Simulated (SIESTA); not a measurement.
**ZrB in SIESTA: the effect of functional**

The system is ZrB.

```
Zr B
1.0
     0.00000    2.32500    2.32500
     2.32500    0.00000    2.32500
     2.32500    2.32500    0.00000
Zr B
1 1
Cartesian
  0.0000 0.0000 0.0000
  2.3250 2.3250 2.3250
```

Alike in all runs:

| Item | Value |
| --- | --- |
| Program | SIESTA 5.4.2 |
| Task | band structure |
| Basis | DZP (energy shift 0.003 Ry; two zetas on semicore shells) |
| Grid cutoff | 800 Ry |
| Energy shift | 0.003 Ry |
| k mesh | 10 × 10 × 10 |
| Occupations | fermi-dirac, width 0.05 eV |
| Spin | no spin polarisation |

**Question.** One run gave: pressure 43.9 GPa. Which functional did it use?
A. LDA
B. PW91
C. revPBE
D. BLYP
E. RPBE

**Answer.** D.

```tsv
functional	potentials or basis	pressure (GPa)
LDA	PseudoDojo 0.4 standard (LDA files)	26.3
PBEsol	PseudoDojo 0.4 standard (PBEsol files)	30.4
AM05	PseudoDojo 0.4 standard (PBEsol files)	29.5
WC	PseudoDojo 0.4 standard (PBEsol files)	31.3
PW91	PseudoDojo 0.4 standard (PBE files)	36.0
revPBE	PseudoDojo 0.4 standard (PBE files)	37.3
RPBE	PseudoDojo 0.4 standard (PBE files)	37.9
BLYP	PseudoDojo 0.4 standard (PBE files)	43.9
```

Caveats: the basis of atomic orbitals isn't converged, which shifts pressures, moduli and gaps; the pressure on the cell as given is tens of GPa (some runs); the potentials were made for another functional, which shifts forces and pressure (some runs).

Runs at the PBE level aren't shown here.

Run times: 8 timed runs behind this (inputs of 2 atoms) took 68 to 73 s of wall time each (median 72 s), on one thread of Arm Neoverse V2. Of these: BLYP band structure, 68 s; LDA band structure, 70 s; AM05 band structure, 71 s; revPBE band structure, 72 s; PW91 band structure, 73 s; RPBE band structure, 73 s. This isn't a like-for-like benchmark. The hosts were shared, so the times are rough.
